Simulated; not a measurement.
# C₃H₇AlF₂: one molecule under many settings, part 2 of 2

Gaussian basis; the settings change from run to run. The steps go on from the part before.

## Step 6: r2SCANh/def2-TZVP

Options: multiplicity 3, atoms shaken by 0.15 Å, D4 dispersion.

in.yaml

```yaml
crystal:
  periodic: [false, false, false]
  atoms:
    - {symbol: C, position_ang: [-0.535053, -0.886969, -1.074079]}
    - {symbol: C, position_ang: [0.541235, -0.432161, -0.311867]}
    - {symbol: C, position_ang: [0.484955, -0.642656, 1.344471]}
    - {symbol: Al, position_ang: [-0.166793, 1.868571, 0.006451]}
    - {symbol: F, position_ang: [-1.205574, 2.904003, -1.096701]}
    - {symbol: F, position_ang: [-0.359036, 2.624566, 1.697535]}
    - {symbol: H, position_ang: [0.057552, -1.852386, -1.257154]}
    - {symbol: H, position_ang: [-0.669223, -0.248050, -1.900800]}
    - {symbol: H, position_ang: [-1.358691, -0.846332, -0.581160]}
    - {symbol: H, position_ang: [1.305993, 0.300630, -0.578096]}
    - {symbol: H, position_ang: [1.209283, -1.450105, 1.028715]}
    - {symbol: H, position_ang: [-0.398529, -0.936879, 1.748571]}
    - {symbol: H, position_ang: [0.977032, -0.178371, 1.949805]}
basis:
  gaussian: {orbitals: def2-TZVP}
magnetization: {spin_polarized: true, initial_magnetization: 2}
hamiltonian: {xc: {name: r2SCANh}, dispersion: d4}
```

Launch:

```sh
> dft run in.yaml --threads 4 --pin off --events-out ev --progress --plain --max-ram 11315MiB
```

What it wrote, cut to the lines that bear on the results:

```text
Functional definition: r2SCANh
  name "r2SCANh"
  cite "Bursch, Neugebauer, Ehlert & Grimme, J. Chem. Phys. 156, 134105 (2022) doi:10.1063/5.0086040"
  cite "Furness, Kaplan, Ning, Perdew & Sun, J. Phys. Chem. Lett. 11, 8208 (2020) doi:10.1021/acs.jpclett.0c02405"
  cite "Furness, Kaplan, Ning, Perdew & Sun, J. Phys. Chem. Lett. 11, 9248 (2020) doi:10.1021/acs.jpclett.0c03077"
  parent r2scan
[...]
1419 factors; their error is unknown
[...]
mean field -15251.03339076 eV, -560.4651395888 hartree, gradient 2.5e-5 eV, S^2 2.010957; 0 other end points of the search recorded, 0 dependent functions left out
reference -15251.03340694 eV, -560.4651401835 hartree; 29, 27 occupied and 205, 207 virtual orbitals, 1419 factors
Total energy: -15251.10422369 eV, -560.4677426509 hartree
```

It took 12 s on 4 threads of Arm Neoverse V2, shared host; peak memory 0.87 GiB.

⟨S²⟩ 2.011.

## Step 7: LC-wPBE/def2-mTZVPP

Set apart from the defaults: charge +1, multiplicity 2, finite nuclei.

in.yaml

```yaml
crystal:
  periodic: [false, false, false]
  atoms:
    - {symbol: C, position_ang: [-0.440062, -0.809299, -1.152192]}
    - {symbol: C, position_ang: [0.364183, 0.025946, -0.154896]}
    - {symbol: C, position_ang: [0.555369, -0.704554, 1.175024]}
    - {symbol: Al, position_ang: [-0.355019, 1.823981, 0.070935]}
    - {symbol: F, position_ang: [-1.202620, 2.575569, -1.122942]}
    - {symbol: F, position_ang: [-0.120158, 2.686455, 1.452850]}
    - {symbol: H, position_ang: [0.049204, -1.772832, -1.333619]}
    - {symbol: H, position_ang: [-0.556129, -0.309018, -2.116343]}
    - {symbol: H, position_ang: [-1.444125, -1.027182, -0.775894]}
    - {symbol: H, position_ang: [1.362373, 0.189661, -0.589385]}
    - {symbol: H, position_ang: [1.055331, -1.667146, 1.019658]}
    - {symbol: H, position_ang: [-0.403196, -0.917058, 1.657900]}
    - {symbol: H, position_ang: [1.155351, -0.129224, 1.883804]}
basis:
  gaussian: {orbitals: def2-mTZVPP, nuclear_model: gaussian}
total_charge: 1
magnetization: {spin_polarized: true, initial_magnetization: 1}
hamiltonian: {xc: {name: LC-wPBE}}
```

Same command.

What it wrote, cut to the lines that bear on the results:

```text
Functional definition: LC-wPBE
  name "LC-wPBE"
  cite "Vydrov & Scuseria, J. Chem. Phys. 125, 234109 (2006) doi:10.1063/1.2409292"
  cite "Heyd & Scuseria, J. Chem. Phys. 120, 7274 (2004) doi:10.1063/1.1668634"
  cite "Ernzerhof & Perdew, J. Chem. Phys. 109, 3313 (1998) doi:10.1063/1.476928"
  cite "Perdew, Burke & Ernzerhof, Phys. Rev. Lett. 77, 3865 (1996) doi:10.1103/PhysRevLett.77.3865"
  parent pbe
[...]
1493 factors; their error is unknown
489 factors; integrals over basis functions are off by at most 2.2e-5 eV
[...]
mean field -15246.30333402 eV, -560.2913132096 hartree, gradient 3.4e-5 eV, S^2 0.754148; 0 other end points of the search recorded, 0 dependent functions left out
reference -15246.30333403 eV, -560.2913132099 hartree; 28, 27 occupied and 134, 135 virtual orbitals, 1493 factors
Total energy: -15246.30333403 eV, -560.2913132099 hartree
```

Run time: 3.9 s. Hardware: 4 threads of Arm Neoverse V2, shared host; peak memory 0.5 GiB.

⟨S²⟩ 0.754.

## Step 8: r2SCANh/ANO-RCC-VTZP

Edit in.yaml of step 7 so:

```diff
@@ -17,5 +17,4 @@
 basis:
-  gaussian: {orbitals: def2-mTZVPP, nuclear_model: gaussian}
-total_charge: 1
-magnetization: {spin_polarized: true, initial_magnetization: 1}
-hamiltonian: {xc: {name: LC-wPBE}}
+  gaussian: {orbitals: ANO-RCC-VTZP}
+hamiltonian: {xc: {name: r2SCANh}}
+output: {forces: true}
```

Same command.

What it wrote, cut to the lines that bear on the results:

```text
Functional definition: r2SCANh
  name "r2SCANh"
  cite "Bursch, Neugebauer, Ehlert & Grimme, J. Chem. Phys. 156, 134105 (2022) doi:10.1063/5.0086040"
  cite "Furness, Kaplan, Ning, Perdew & Sun, J. Phys. Chem. Lett. 11, 8208 (2020) doi:10.1021/acs.jpclett.0c02405"
  cite "Furness, Kaplan, Ning, Perdew & Sun, J. Phys. Chem. Lett. 11, 9248 (2020) doi:10.1021/acs.jpclett.0c03077"
  parent r2scan
[...]
1839 factors; their error is unknown
[...]
mean field -15277.24220160 eV, -561.4282956223 hartree, gradient 9.3e-6 eV, S^2 0.000000; 0 other end points of the search recorded, 0 dependent functions left out
[...]
reference -15277.24222523 eV, -561.4282964904 hartree; 28, 28 occupied and 254, 254 virtual orbitals, 1839 factors
Total energy: -15277.24222523 eV, -561.4282964904 hartree
Relativity: scalar
[...]
Atom 3 at    -0.355019     1.823981     0.070935 Å, force     0.061341    -0.178155    -0.017454 eV/Å
Atom 4 at    -1.202620     2.575569    -1.122942 Å, force    -0.051195     0.038214    -0.076127 eV/Å
Atom 5 at    -0.120158     2.686455     1.452850 Å, force     0.017442     0.044618     0.086061 eV/Å
Atom 6 at     0.049204    -1.772832    -1.333619 Å, force    -0.039080     0.073935     0.014127 eV/Å
Atom 7 at    -0.556129    -0.309018    -2.116343 Å, force     0.010233    -0.041385     0.081451 eV/Å
Atom 8 at    -1.444125    -1.027182    -0.775894 Å, force     0.084685     0.023144    -0.023901 eV/Å
Atom 9 at     1.362373     0.189661    -0.589385 Å, force    -0.053811    -0.019068     0.023776 eV/Å
Atom 10 at     1.055331    -1.667146     1.019658 Å, force    -0.039501     0.073702     0.013168 eV/Å
Atom 11 at    -0.403196    -0.917058     1.657900 Å, force     0.074936     0.021940    -0.046352 eV/Å
Atom 12 at     1.155351    -0.129224     1.883804 Å, force    -0.050661    -0.047912    -0.060508 eV/Å
Dipole moment:     0.183850    -0.454065    -0.057847 e Å
```

It took 20 s on 4 threads of Arm Neoverse V2, shared host; peak memory 1.4 GiB.

Largest force 0.189 eV/Å, dipole 2.37 D.

## Step 9: MP2/6-31G

Edit in.yaml of step 8 so:

```diff
@@ -17,4 +17,4 @@
 basis:
-  gaussian: {orbitals: ANO-RCC-VTZP}
-hamiltonian: {xc: {name: r2SCANh}}
-output: {forces: true}
+  gaussian: {orbitals: 6-31G}
+hamiltonian: {xc: {name: HF}}
+correlation: {method: mp2}
```

Same command.

What it wrote:

```text
Functional definition: HF
  name "HF"
  cite "Fock, Z. Phys. 61, 126 (1930) doi:10.1007/BF01340294"
  parent pbe
  exchange = exact_x
  correlation = 0
899 factors; integrals over basis functions are off by at most 1.8e-4 eV
mean field evaluation 1: about -15193.8565 eV, gradient 4.3e1 eV
mean field evaluation 2: about -15193.8599 eV, gradient 4.3e1 eV
mean field evaluation 4: about -15197.5584 eV, gradient 2.6e0 eV
mean field evaluation 8: about -15197.5859 eV, gradient 2.4e-4 eV
mean field -15197.58592499 eV, -558.5009814496 hartree, gradient 9.7e-6 eV, S^2 0.000000; 0 other end points of the search recorded, 0 dependent functions left out
10 core orbitals not correlated: weight in the atoms' cores, before any rotation towards them, 1.000 or more for the frozen orbitals, at most 0.000 for the correlated occupied ones
reference -15197.58592499 eV, -558.5009814496 hartree; 18, 18 occupied and 44, 44 virtual orbitals, 899 factors
second order -15.14682415 eV of doubles, -0.00000000 eV of singles
Total energy: -15212.73274914 eV, -559.0576169704 hartree
```

Run time: 0.4 s. Hardware: 4 threads of Arm Neoverse V2, shared host; peak memory 0.5 GiB.

## Step 10: B2PLYP/def2-SVPD

Options: atoms shaken by 0.15 Å, a point charge of -1.00 e beside it.

in.yaml

```yaml
crystal:
  periodic: [false, false, false]
  atoms:
    - {symbol: C, position_ang: [-0.584422, -0.713700, -1.018234]}
    - {symbol: C, position_ang: [0.506202, -0.048233, -0.189894]}
    - {symbol: C, position_ang: [0.332249, -0.680280, 1.293353]}
    - {symbol: Al, position_ang: [-0.226073, 1.607717, -0.030725]}
    - {symbol: F, position_ang: [-1.066141, 2.500411, -1.262009]}
    - {symbol: F, position_ang: [-0.393262, 2.536017, 1.316811]}
    - {symbol: H, position_ang: [0.254857, -1.971080, -1.320562]}
    - {symbol: H, position_ang: [-0.602538, -0.107309, -1.964730]}
    - {symbol: H, position_ang: [-1.346217, -0.984915, -1.123824]}
    - {symbol: H, position_ang: [1.433810, 0.458488, -0.430566]}
    - {symbol: H, position_ang: [1.171559, -1.716062, 1.082710]}
    - {symbol: H, position_ang: [-0.398656, -0.787305, 1.702549]}
    - {symbol: H, position_ang: [1.461396, -0.081998, 1.992697]}
basis:
  gaussian: {orbitals: def2-SVPD, point_charges: [{charge: -1.00, position_ang: [4.455, 0.111, -0.438]}]}
hamiltonian: {xc: {name: B2PLYP}}
```

Launched as before.

What it wrote, cut to the lines that bear on the results:

```text
Functional definition: B2PLYP
  name "B2PLYP"
  cite "Grimme, J. Chem. Phys. 124, 034108 (2006) doi:10.1063/1.2148954"
  cite "Becke, Phys. Rev. A 38, 3098 (1988) doi:10.1103/PhysRevA.38.3098"
  cite "Lee, Yang & Parr, Phys. Rev. B 37, 785 (1988) doi:10.1103/PhysRevB.37.785"
[...]
1813 factors; integrals over basis functions are off by at most 1.1e-3 eV
[...]
mean field -15222.93842362 eV, -559.4326685898 hartree, gradient 1.2e-6 eV, S^2 0.000000; 0 other end points of the search recorded, 0 dependent functions left out
10 core orbitals not correlated: weight in the atoms' cores, before any rotation towards them, 1.000 or more for the frozen orbitals, at most 0.000 for the correlated occupied ones
reference -15222.93863152 eV, -559.4326762300 hartree; 18, 18 occupied and 158, 158 virtual orbitals, 1813 factors
second order -31.22321229 eV of doubles, -0.00000000 eV of singles
Total energy: -15231.36889884 eV, -559.7424828397 hartree
```

It took 6 s on 4 threads of Arm Neoverse V2, shared host; peak memory 0.59 GiB.

## Step 11: All runs side by side

```tsv
level	charge	multiplicity	geometry	functions	energy (eV)	time
BLYP/6-31++G**	0	1	relaxed	160	-15258.595	2.2 s
PBE-QIDH/ANO-RCC-VTZP	0	1	shaken	282	-15264.129	23 s
PBEsol/cc-pVTZ-DK	-1	2	relaxed	282	-15223.822	24 s
wB97X-V/ANO-RCC-VTZP	0	1	shaken, point charge	282	-15273.822	21 s
r2SCANh/def2-TZVP	0	3	shaken	234	-15251.104	12 s
LC-wPBE/def2-mTZVPP	1	2	relaxed	162	-15246.303	3.9 s
r2SCANh/ANO-RCC-VTZP	0	1	relaxed	282	-15277.242	20 s
MP2/6-31G	0	1	relaxed	72	-15212.733	0.4 s
B2PLYP/def2-SVPD	0	1	shaken, point charge	186	-15231.369	6 s
```

## Step 12: Results

This closing draws on all 2 parts.

| quantity | value |
| --- | --- |
| runs | 9 |
| quickest | MP2/6-31G, 0.4 s |
| slowest | PBEsol/cc-pVTZ-DK, 24 s |
| spread of total energies, same state and geometry | 64.5 eV |

PBEsol/cc-pVTZ-DK took 59 times as long as MP2/6-31G. The jobs differ in tasks and options as well as level. Total energies at one charge and spin differ by 65 eV between levels, so only differences within one level mean anything. Some of these runs are scalar-relativistic and others not, which shifts the totals of all-electron atoms past neon by several eV an atom and more; core potentials, where a basis has them, take the core out of the total altogether. At the PBE0-D4/def2-TZVP geometry and in the same state, the sound runs without point charges leave forces up to 0.19 eV/Å (r2SCANh/ANO-RCC-VTZP), against 17.4 eV/Å where the atoms were moved.
